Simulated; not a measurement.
# InGaP2: scans of the energy surface, part 3 of 3

The task, for InGaP2: break the symmetry and see whether a relaxation comes back.

DFT PBEsol, scalar-relativistic, plane waves, PAW.

**11. Relaxation of the disturbed structure**

Input file input.yaml:

```yaml
crystal:
  lattice:
    - [1.9994999436, 1.1544118306, 6.5618686752]
    - [-1.9994999436, 1.1544118306, 6.5618686752]
    - [0.0, -2.3088236614, 6.5618686751]
  atoms:
    - { symbol: In, position: [0.2823642324, 0.4714472584, 0.691214607] }
    - { symbol: Ga, position: [0.0728467471, 0.0098190718, -0.0634367111] }
    - { symbol: P, position: [0.1921459376, 0.1291182623, 0.0558624794] }
    - { symbol: P, position: [0.702642083, 0.6396144077, 0.5663586248] }
basis:
  ecutwfc: 420
kpoints:
  mp_grid: { grid: [6, 6, 6] }
hamiltonian:
  xc: pbesol
scf:
  occupations: { method: gaussian, width: 0.05 }
output:
  forces: true
  stress: true
  eigenvalues: true
relax:
  adjacent_minimum: "off"
  f_tol: 0.01
  max_steps: 80
  cell: { stress_tol: 0.1 }
```

Command:

```bash
$ dft run input.yaml --threads 1 --pin off --max-ram 2560MiB --backend cpu --events-out ev --progress --plain --runs-dir out
```

The program printed:

```text
Warning: RAYON_NUM_THREADS=1 ignored (pool sized by the plan → 1); use --threads N
basis.fft_grid_basis auto: the FFT boxes are laid along the combinations [[1, 0, -1], [0, 1, -1], [0, 0, 1]] of the cell's own vectors, 3.999, 3.999 and 6.956 Å long. The dense box has 27×27×48 points. Along the cell's own vectors, as sized, it would have 48×48×48, 3.16 times as many. basis.fft_grid_basis: typed keeps the cell's own vectors: state it where this run's energies or levels are differenced outside the engine with another run's, or held beside a run that keeps those vectors.
Engine: dft, x86_64-unknown-linux-gnu
Pseudopotentials: kind: paw
Pseudopotential: In, paw, valence charge 13, recommended cutoff 420 eV (normal), In.paw
Pseudopotential: Ga, paw, valence charge 13, recommended cutoff 420 eV (normal), Ga.paw
Pseudopotential: P, paw, valence charge 5, recommended cutoff 420 eV (normal), P.paw
Functional definition: PBEsol
  exchange = pbesol_x
  correlation = pbesol_c
Crystal: 4 atoms, lattice volume = 90.878 Å³
Basis set: ecut = 420 eV, 1779 PW (Γ), FFT grids on a1−a3, a2−a3, a3, exchange–correlation on 54×54×96 points (8 copies of the dense FFT grid, shifted against one another)
Bands: 22, of which v1, the nominal top of the filled ones, is band 18 counted from 1 (17 counted from 0)
Symmetry: 1 space group operations
Space group: P1 (ITA 1), of the structure as read, at distance tolerance 4.5e-5 Å
k-points: 112 of 216 (time reversal used)
Non-local potential: In, projectors of the file, l = 0: 2, l = 1: 2, l = 2: 2, l = 3: 2
Non-local potential: Ga, projectors of the file, l = 0: 2, l = 1: 2, l = 2: 3, l = 3: 1
Non-local potential: P, projectors of the file, l = 0: 2, l = 1: 2, l = 2: 2
PAW form: soft (Blöchl's): semilocal exchange-correlation on the pseudo side does not see the compensation charge
PAW frozen core: In, regenerated for the run's functional, and the local potential with it (the file was generated under x = pbe(κ = 0.804, μ = 0.2195149727645171), c = pbe(β = 0.06672455060314922))
PAW frozen core: Ga, regenerated for the run's functional, and the local potential with it (the file was generated under x = pbe(κ = 0.804, μ = 0.2195149727645171), c = pbe(β = 0.06672455060314922))
PAW frozen core: P, regenerated for the run's functional, and the local potential with it (the file was generated under x = pbe(κ = 0.804, μ = 0.2195149727645171), c = pbe(β = 0.06672455060314922))
PAW one-centre angular grid: In, 590 points (default); XC on 64 Gauss nodes
PAW one-centre angular grid: Ga, 590 points (default); XC on 64 Gauss nodes
PAW one-centre angular grid: P, 110 points (default); XC on 64 Gauss nodes
Initial density: superposition of atomic densities (neutral atoms: chi_scale 0, normalization atom), corrected by the library's trained network
Initial wavefunctions: pseudopotential atomic-orbital guess
Functional: x = pbesol(κ = 0.804, μ = 0.12345679012345678), c = pbesol(β = 0.046)
SCF iter   1: F=—  HF=-10731.840496 eV  |F-HF|=—  |Δ(HF+E_count)|=         —  Δρ=8.91e-3  dr2=9.12e-2  ethr=1.77e-3  ⟨swp⟩=8.7  Hψ=16010  notcnv=0
preconditioner: auto → Kerker (q_TF=auto, 2.338 Å⁻¹)  [metal: Δε(μ)=0.047 eV  Ē_g=14.333 eV  σ=0.050 eV  W_gap=0.46  n_scr=22 (ndim 8)  ℏωp=23.4 eV  f_vac=0.006  D(μ)=0.86/eV (n_scr^D=2)]
SCF iter   2: F=—  HF=-10731.821731 eV  |F-HF|=—  |Δ(HF+E_count)|=   1.88e-2  Δρ=4.63e-3  dr2=2.61e-2  ethr=2.53e-4  ⟨swp⟩=3.2  Hψ=5039  notcnv=0  defer=1
SCF iter   3: F=—  HF=-10731.815038 eV  |F-HF|=—  |Δ(HF+E_count)|=   6.69e-3  Δρ=1.04e-3  dr2=1.82e-3  ethr=7.26e-5  ⟨swp⟩=2.8  Hψ=5145  notcnv=0  defer=1
SCF iter   4: F=—  HF=-10731.814898 eV  |F-HF|=—  |Δ(HF+E_count)|=   1.40e-4  Δρ=4.91e-4  dr2=2.98e-4  ethr=5.05e-6  ⟨swp⟩=2.1  Hψ=4458  notcnv=0  defer=1
SCF iter   5: F=—  HF=-10731.814832 eV  |F-HF|=—  |Δ(HF+E_count)|=   6.64e-5  Δρ=2.62e-4  dr2=8.37e-5  ethr=8.28e-7  ⟨swp⟩=2.1  Hψ=4183  notcnv=0  defer=1
SCF iter   6: F=—  HF=-10731.814810 eV  |F-HF|=—  |Δ(HF+E_count)|=   2.20e-5  Δρ=8.42e-5  dr2=1.14e-5  ethr=2.33e-7  ⟨swp⟩=2.2  Hψ=4053  notcnv=0  defer=1
SCF iter   7: F=—  HF=-10731.814812 eV  |F-HF|=—  |Δ(HF+E_count)|=   2.02e-6  Δρ=2.44e-5  dr2=1.55e-6  ethr=3.16e-8  ⟨swp⟩=2.7  Hψ=4640  notcnv=0  defer=1
SCF iter   8: F=—  HF=-10731.814812 eV  |F-HF|=—  |Δ(HF+E_count)|=   7.26e-8  Δρ=8.27e-6  dr2=2.13e-7  ethr=4.30e-9  ⟨swp⟩=2.3  Hψ=3458  notcnv=0  defer=1
SCF iter   9: F=-10731.814812 eV  HF=-10731.814812 eV  |F-HF|=2.08e-8  |Δ(HF+E_count)|=   1.30e-8  Δρ=3.28e-6  dr2=3.74e-8  ethr=2.78e-10  ⟨swp⟩=8.4  Hψ=13105  notcnv=0
SCF 1 converged in 9 iterations: F = -10731.814812 eV  dr2 = 3.74e-8
relax step   1: F+E_penalty+E_count = -10731.81481162 eV  Δ(F+E_penalty+E_count) = +0.000e0 eV  max|allowed force component| = 5.757e1 eV/Å  Δτ_max = 0.0000 Å  P = +52.711 GPa  Ω = 90.878 Å³  (9 SCF iters, dr2 threshold 1.00e-7 eV, accepted)
Crystal: 4 atoms, lattice volume = 92.012 Å³
Basis set: ecut = 420 eV, 1793 PW (Γ), FFT grids on a1−a3, a2−a3, a3, exchange–correlation on 54×54×96 points (8 copies of the dense FFT grid, shifted against one another)
Initial density: handed on by an earlier stage of this run
Initial wavefunctions: those handed on with the density
iter 1 solved again at ethr=2.04e-3 eV; its pass at ethr=3.10e-3 eV (dr2=7.35e-1 eV) is discarded
SCF iter   1: F=—  HF=-10745.819558 eV  |F-HF|=—  |Δ(HF+E_count)|=         —  Δρ=2.96e-2  dr2=7.37e-1  ethr=2.04e-3  ⟨swp⟩=1.0  Hψ=18293  notcnv=0
preconditioner: auto → Resta (q_TF=auto, 2.333 Å⁻¹)  ε∞=3.8  [insulator: Δε(μ)=0.077 eV  Ē_g=13.805 eV  σ=0.050 eV  W_gap=0.72  n_scr=22 (ndim 8)  ℏωp=23.2 eV  f_vac=0.009  D(μ)=0.12/eV (n_scr^D=0)  ε∞_Penn≈3.8]
SCF iter   2: F=—  HF=-10745.570584 eV  |F-HF|=—  |Δ(HF+E_count)|=   2.49e-1  Δρ=1.00e-2  dr2=7.16e-2  ethr=2.04e-3  ⟨swp⟩=3.0  Hψ=5191  notcnv=0
SCF iter   3: F=—  HF=-10745.545525 eV  |F-HF|=—  |Δ(HF+E_count)|=   2.51e-2  Δρ=2.25e-3  dr2=3.33e-3  ethr=1.99e-4  ⟨swp⟩=3.0  Hψ=5268  notcnv=0
SCF iter   4: F=—  HF=-10745.544828 eV  |F-HF|=—  |Δ(HF+E_count)|=   6.97e-4  Δρ=4.44e-4  dr2=2.48e-4  ethr=9.25e-6  ⟨swp⟩=2.0  Hψ=4479  notcnv=0
SCF iter   5: F=—  HF=-10745.544812 eV  |F-HF|=—  |Δ(HF+E_count)|=   1.59e-5  Δρ=1.47e-4  dr2=1.94e-5  ethr=6.88e-7  ⟨swp⟩=3.4  Hψ=5088  notcnv=0
SCF iter   6: F=—  HF=-10745.544818 eV  |F-HF|=—  |Δ(HF+E_count)|=   5.84e-6  Δρ=5.88e-5  dr2=2.22e-6  ethr=5.38e-8  ⟨swp⟩=2.0  Hψ=3954  notcnv=0
SCF iter   7: F=—  HF=-10745.544817 eV  |F-HF|=—  |Δ(HF+E_count)|=   1.13e-6  Δρ=2.25e-5  dr2=4.82e-7  ethr=1.11e-9  ⟨swp⟩=9.0  Hψ=13886  notcnv=0
SCF iter   8: F=-10745.544817 eV  HF=-10745.544817 eV  |F-HF|=3.58e-8  |Δ(HF+E_count)|=   2.41e-8  Δρ=6.93e-6  dr2=6.26e-8  ethr=1.11e-9  ⟨swp⟩=6.0  Hψ=10786  notcnv=0
SCF 2 converged in 8 iterations: F = -10745.544817 eV  dr2 = 6.26e-8
relax step   2: F+E_penalty+E_count = -10745.54481687 eV  Δ(F+E_penalty+E_count) = -1.373e1 eV  max|allowed force component| = 1.230e1 eV/Å  Δτ_max = 0.1966 Å  P = +13.703 GPa  Ω = 92.012 Å³  energy of the carried Pulay correction = -8.693e-4 eV  (8 SCF iters, dr2 threshold 4.00e-7 eV, accepted)
Crystal: 4 atoms, lattice volume = 88.417 Å³
Basis set: ecut = 420 eV, 1739 PW (Γ), FFT grids on a1−a3, a2−a3, a3, exchange–correlation on 54×54×96 points (8 copies of the dense FFT grid, shifted against one another)
iter 1 solved again at ethr=3.44e-4 eV; its pass at ethr=3.10e-3 eV (dr2=1.24e-1 eV) is discarded
SCF iter   1: F=—  HF=-10747.470653 eV  |F-HF|=—  |Δ(HF+E_count)|=         —  Δρ=1.21e-2  dr2=1.24e-1  ethr=3.44e-4  ⟨swp⟩=1.8  Hψ=17248  notcnv=0
preconditioner: auto → Resta (q_TF=auto, 2.349 Å⁻¹)  ε∞=4.0  [insulator: Δε(μ)=0.115 eV  Ē_g=13.670 eV  σ=0.050 eV  W_gap=0.90  n_scr=22 (ndim 8)  ℏωp=23.7 eV  f_vac=0.001  D(μ)=0.06/eV (n_scr^D=0)  ε∞_Penn≈4.0]
SCF iter   2: F=—  HF=-10747.441453 eV  |F-HF|=—  |Δ(HF+E_count)|=   2.92e-2  Δρ=5.60e-3  dr2=2.10e-2  ethr=3.44e-4  ⟨swp⟩=3.3  Hψ=5147  notcnv=0
SCF iter   3: F=—  HF=-10747.436654 eV  |F-HF|=—  |Δ(HF+E_count)|=   4.80e-3  Δρ=1.46e-3  dr2=1.81e-3  ethr=5.84e-5  ⟨swp⟩=2.9  Hψ=4791  notcnv=0
SCF iter   4: F=—  HF=-10747.436506 eV  |F-HF|=—  |Δ(HF+E_count)|=   1.47e-4  Δρ=4.70e-4  dr2=2.20e-4  ethr=5.02e-6  ⟨swp⟩=2.0  Hψ=3931  notcnv=0
SCF iter   5: F=—  HF=-10747.436369 eV  |F-HF|=—  |Δ(HF+E_count)|=   1.37e-4  Δρ=1.97e-4  dr2=3.76e-5  ethr=6.10e-7  ⟨swp⟩=2.1  Hψ=4124  notcnv=0
SCF iter   6: F=—  HF=-10747.436378 eV  |F-HF|=—  |Δ(HF+E_count)|=   8.12e-6  Δρ=4.95e-5  dr2=2.44e-6  ethr=1.04e-7  ⟨swp⟩=2.0  Hψ=3920  notcnv=0
SCF iter   7: F=-10747.436379 eV  HF=-10747.436379 eV  |F-HF|=7.90e-8  |Δ(HF+E_count)|=   1.37e-6  Δρ=1.22e-5  dr2=1.34e-7  ethr=1.11e-9  ⟨swp⟩=9.1  Hψ=14566  notcnv=0
SCF 3 converged in 7 iterations: F = -10747.436379 eV  dr2 = 1.34e-7
relax step   3: F+E_penalty+E_count = -10747.43637898 eV  Δ(F+E_penalty+E_count) = -1.892e0 eV  max|allowed force component| = 7.117e0 eV/Å  Δτ_max = 0.1946 Å  P = +9.350 GPa  Ω = 88.417 Å³  energy of the carried Pulay correction = +1.925e-3 eV  (7 SCF iters, dr2 threshold 4.00e-7 eV, accepted)
[... from here on, the SCF cycles and remarks between the steps are left out ...]
relax step   4: F+E_penalty+E_count = -10748.70150590 eV  Δ(F+E_penalty+E_count) = -1.265e0 eV  max|allowed force component| = 3.281e0 eV/Å  Δτ_max = 0.1947 Å  P = +6.928 GPa  Ω = 86.566 Å³  energy of the carried Pulay correction = +3.408e-3 eV  (7 SCF iters, dr2 threshold 4.00e-7 eV, accepted)
relax step   5: F+E_penalty+E_count = -10749.40621433 eV  Δ(F+E_penalty+E_count) = -7.047e-1 eV  max|allowed force component| = 1.699e0 eV/Å  Δτ_max = 0.1981 Å  P = +5.233 GPa  Ω = 86.123 Å³  energy of the carried Pulay correction = +3.767e-3 eV  (7 SCF iters, dr2 threshold 4.00e-7 eV, accepted)
relax step   6: F+E_penalty+E_count = -10749.75112980 eV  Δ(F+E_penalty+E_count) = -3.449e-1 eV  max|allowed force component| = 2.233e-1 eV/Å  Δτ_max = 0.2000 Å  P = +0.555 GPa  Ω = 90.288 Å³  energy of the carried Pulay correction = +4.567e-4 eV  (7 SCF iters, dr2 threshold 4.00e-7 eV, accepted)
relax step   7: F+E_penalty+E_count = -10749.76357829 eV  Δ(F+E_penalty+E_count) = -1.245e-2 eV  max|allowed force component| = 2.794e-2 eV/Å  Δτ_max = 0.0643 Å  P = -0.047 GPa  Ω = 91.024 Å³  energy of the carried Pulay correction = -1.120e-4 eV  (6 SCF iters, dr2 threshold 4.00e-7 eV, accepted)
relax step   8: F+E_penalty+E_count = -10749.76396706 eV  Δ(F+E_penalty+E_count) = -3.888e-4 eV  max|allowed force component| = 3.133e-3 eV/Å  Δτ_max = 0.0052 Å  P = -0.008 GPa  Ω = 90.983 Å³  energy of the carried Pulay correction = -8.080e-5 eV  (4 SCF iters, dr2 threshold 1.39e-7 eV, accepted)
relax step   9: F+E_penalty+E_count = -10749.76400302 eV  Δ(F+E_penalty+E_count) = -3.596e-5 eV  max|allowed force component| = 3.106e-3 eV/Å  Δτ_max = 0.0000 Å  P = -0.093 GPa  Ω = 90.983 Å³  stress off target by 1.04e-1 GPa  SCF on the basis re-selected at this cell (its energy is not comparable with the rows above)  (5 SCF iters)
relax step  10: F+E_penalty+E_count = -10749.76406578 eV  Δ(F+E_penalty+E_count) = -6.276e-5 eV  max|allowed force component| = 1.845e-3 eV/Å  Δτ_max = 0.0006 Å  P = -0.000 GPa  Ω = 90.868 Å³  energy of the carried Pulay correction = +2.732e-5 eV  (5 SCF iters, dr2 threshold 2.71e-8 eV, accepted)
iter 1 solved again at ethr=6.10e-7 eV; its pass at ethr=3.10e-3 eV (dr2=2.20e-4 eV) is discarded
SCF iter   1: F=—  HF=-10749.764031 eV  |F-HF|=—  |Δ(HF+E_count)|=         —  Δρ=3.39e-6  dr2=5.82e-9  ethr=6.10e-7  ⟨swp⟩=3.1  Hψ=19463  notcnv=0
eigensolver tolerance schedule: the retry pair's looser diagonalisation over-reported the residual by 37775.63 of it (diagonalisation noise at an unbounded share of the residual, at the tolerance the schedule requests for it); recorded, not acted on — ethr = c·dr2/N_el stays at c = 1.0e-1
preconditioner: auto → Resta (q_TF=auto, 2.338 Å⁻¹)  ε∞=4.0  [insulator: Δε(μ)=0.656 eV  Ē_g=13.495 eV  σ=0.050 eV  W_gap=1.00  n_scr=22 (ndim 8)  ℏωp=23.4 eV  f_vac=0.007  D(μ)=0.00/eV (n_scr^D=0)  ε∞_Penn≈4.0]
SCF iter   2: F=—  HF=-10749.764032 eV  |F-HF|=—  |Δ(HF+E_count)|=   1.72e-6  Δρ=2.19e-6  dr2=2.92e-9  ethr=1.62e-11  ⟨swp⟩=3.9  Hψ=6817  notcnv=0
SCF iter   3: F=—  HF=-10749.764032 eV  |F-HF|=—  |Δ(HF+E_count)|=  4.18e-10  Δρ=1.26e-6  dr2=1.01e-9  ethr=8.12e-12  ⟨swp⟩=2.0  Hψ=3853  notcnv=0
SCF iter   4: F=—  HF=-10749.764032 eV  |F-HF|=—  |Δ(HF+E_count)|=   1.26e-9  Δρ=7.90e-7  dr2=4.01e-10  ethr=2.82e-12  ⟨swp⟩=2.0  Hψ=3961  notcnv=0
SCF iter   5: F=-10749.764032 eV  HF=-10749.764032 eV  |F-HF|=1.55e-10  |Δ(HF+E_count)|=  7.28e-11  Δρ=4.66e-7  dr2=1.27e-10  ethr=1.00e-12  ⟨swp⟩=4.5  Hψ=12085  notcnv=0
SCF 11 converged in 5 iterations: F = -10749.764032 eV  dr2 = 1.27e-10
relax step  11: F+E_penalty+E_count = -10749.76403226 eV  Δ(F+E_penalty+E_count) = +3.353e-5 eV  max|allowed force component| = 1.851e-3 eV/Å  Δτ_max = 0.0000 Å  P = -0.001 GPa  Ω = 90.868 Å³  stress off target by 8.35e-3 GPa  SCF on the basis re-selected at this cell (its energy is not comparable with the rows above)  (5 SCF iters)
basis re-selected at this cell: Δ(F+E_penalty+E_count) = +3.353e-5 eV, ΔP = -0.000 GPa vs the last step (what re-selecting the basis moved, of the pressure what is left beyond the Pulay correction that the steps carried, after the strain that the cell walked since its last selection, with what the two solves' SCF thresholds leave and, on support functions, any second-order correction that the steps lacked; it is no measure of the basis error at this ecutwfc). This SCF's stress stands 8.35e-3 GPa from its target on what of the cell is left free (relax.cell.stress_tol is 1.00e-1 GPa) and its largest allowed force component is 1.85e-3 eV/Å (relax.f_tol is 1.00e-2 eV/Å): within both
SCF converged after 5 iterations
Free energy (F): -10749.764032 eV
Harris-Foulkes:  -10749.764032 eV  (|F-HF|=1.55e-10)
Internal energy: -10749.764032 eV  (E = F + TS)
E sigma→0 (E₀):  -10749.764032 eV
Fermi energy:    7.379254 eV
--- Per-component energies (eV) ---
  E_band       = -114.539410
  E_kinetic    = 499.574346
  E_local      = -3617.795633  (includes V_loc(G=0)·N_el)
  E_nonlocal   = 863.130855
  E_hartree    = 1575.543745
  E_xc         = -403.588304
  E_vxc        = -278.936231  (∫ρ·V_xc dr)
  E_paw        = -7143.194932  (= ΣΔE_a)
  E_vpaw       = -731.600697  (= ΣTr[D̂ρ^β])
  E_aug_tail   = -0.000078  (compensation charges beyond the density's cutoff)
  E_ewald      = -2524.625103
  E_core_change = 1.191072  (= ΣΔE_core)
  E_smearing   = -0.000000  (= −TS)
  E_closure    = 0.000000  (closes the sum)
  Σ components = -10749.764032   (vs F -10749.764032, Δ=0.00e0)
--- Forces (eV/Å), atoms counted from 1 ---
  atom   1  In     0.00012524    -0.00005606    -0.00017699
  atom   2  Ga    -0.00005956    -0.00005394     0.00163131
  atom   3  P     -0.00005990     0.00013955     0.00039630
  atom   4  P     -0.00000583    -0.00002971    -0.00185075
  max |Σ_I F_I| component: 1.63e-7 eV/Å
--- Stress (GPa, compression-positive) ---
        0.004020       0.000494       0.000483
        0.000494       0.002645       0.000474
        0.000483       0.000474      -0.008316
  P = ⅓ Tr σ = -0.0006 GPa (-0.006 kbar)
--- Band table (eV; the first three rows and the last of 112) ---
  k-point 0: bands = ["-7.7487", "-7.6823", "-7.6823", "-7.6160", "-7.6160", "-7.2348", "-7.1629", "-7.1629", "-7.0055", "-7.0055", "-5.0665", "-3.1313", "0.6760", "5.7924", "5.7927", "6.8340", "7.0498", "7.0500", "7.7060", "8.6888", "10.7603", "10.7605"]
  k-point 1: bands = ["-7.7462", "-7.6914", "-7.6750", "-7.6194", "-7.6149", "-7.2470", "-7.1653", "-7.1439", "-7.0169", "-7.0026", "-4.7575", "-2.9314", "0.8572", "4.1940", "5.1424", "5.4681", "6.4294", "6.4962", "9.0604", "9.7631", "10.4613", "11.3284"]
  k-point 2: bands = ["-7.7474", "-7.7038", "-7.6620", "-7.6255", "-7.6110", "-7.2991", "-7.1394", "-7.1132", "-7.0353", "-6.9887", "-3.9171", "-2.5393", "0.9289", "2.7344", "3.2453", "4.9716", "5.2501", "5.6899", "9.0811", "9.9598", "10.7437", "12.3117"]
  k-point 111: bands = ["-7.7461", "-7.6815", "-7.6815", "-7.6153", "-7.6153", "-7.2428", "-7.1643", "-7.1643", "-7.0060", "-7.0060", "-4.4894", "-4.1589", "3.0533", "3.3531", "6.0076", "6.0077", "6.6541", "6.6543", "8.2000", "9.4129", "11.2460", "11.2462"]
--- Relaxed structure (9 steps of the walk, 9 accepted, 2 SCFs on fresh bases) ---
  F+E_penalty+E_count = -10749.76403226 eV   max|allowed force component| = 1.851e-3 eV/Å   (the final SCF, on the basis selected at the relaxed cell)
  cell:  # Å, volume = 90.8682 Å³
    - [2.0001331726459415, 1.1547478877283681, 6.556405069540825]
    - [-2.0002594561262392, 1.1547873699631799, 6.556436604011112]
    - [-2.894912180304285e-5, -2.309739554059578, 6.5564567779490215]
  atoms:
    - { symbol: In, position: [0.5006610096236976, 0.5006858045864855, 0.5006916075241805] }
    - { symbol: Ga, position: [3.942913247850186e-5, 1.9355801928458043e-5, 9.927742653713152e-6] }
    - { symbol: P, position: [0.11937640160983433, 0.1193907869462984, 0.11940332156349209] }
    - { symbol: P, position: [0.6299221597339899, 0.6299030528652875, 0.6298941432696744] }
```

Wall time 6.4 min (1 thread of AMD EPYC 7R43 (Zen 3), shared host); peak memory 0.54 GiB.

Step by step:

```csv
step,energy from step 1 (eV/cell),largest force component (eV/Å),pressure (GPa),volume (Å³)
1,0.0000,57.5676,52.71,90.88
2,-13.7300,12.2963,13.70,92.01
3,-15.6216,7.1174,9.35,88.42
4,-16.8867,3.2814,6.93,86.57
5,-17.5914,1.6992,5.23,86.12
6,-17.9363,0.2233,0.55,90.29
7,-17.9488,0.0279,-0.05,91.02
8,-17.9492,0.0031,-0.01,90.98
9,-17.9492,0.0031,-0.09,90.98
10,-17.9493,0.0018,0.00,90.87
11,-17.9492,0.0019,0.00,90.87
```

Step 1 is the start. Steps 9, 11 each repeat the geometry before them on a plane-wave basis chosen anew, so the energy can jump there without any move.

|  | before | after | change |
| --- | --- | --- | --- |
| a (Å) | 6.956 | 6.951 | -0.1 % |
| b (Å) | 6.956 | 6.951 | -0.1 % |
| c (Å) | 6.956 | 6.951 | -0.1 % |
| α (°) | 33.41 | 33.45 | +0.1 % |
| β (°) | 33.41 | 33.45 | +0.1 % |
| γ (°) | 33.41 | 33.45 | +0.1 % |
| volume (Å³/atom) | 22.72 | 22.72 | 0.0 % |
| shortest distance (Å) | 1.501 | 2.348 | +56.5 % |
| space group (0.01 Å) | P1 | R3m | changed |

**12. Results**

This closing draws on all 3 parts. Changes of volume or cell count from the first structure of part 1.

```
                                                                           quantity                                  value
                  cost of the disturbance (test of stability by relaxation, step 9)                        4487.3 meV/atom
end of the relaxation, from the reference (test of stability by relaxation, step 9)                          -0.0 meV/atom
                        final space group (test of stability by relaxation, step 9)  R3m (tolerance 0.05 Å; reference R3m)
                            volume change (test of stability by relaxation, step 9)                                -0.01 %
```

Test of stability by relaxation, step 9: it comes back to the reference (within 1.5 meV/atom), so the structure resists this disturbance. Where forces pass 15 eV/Å atoms stand far too close, the PAW spheres overlap strongly and those numbers are rough.
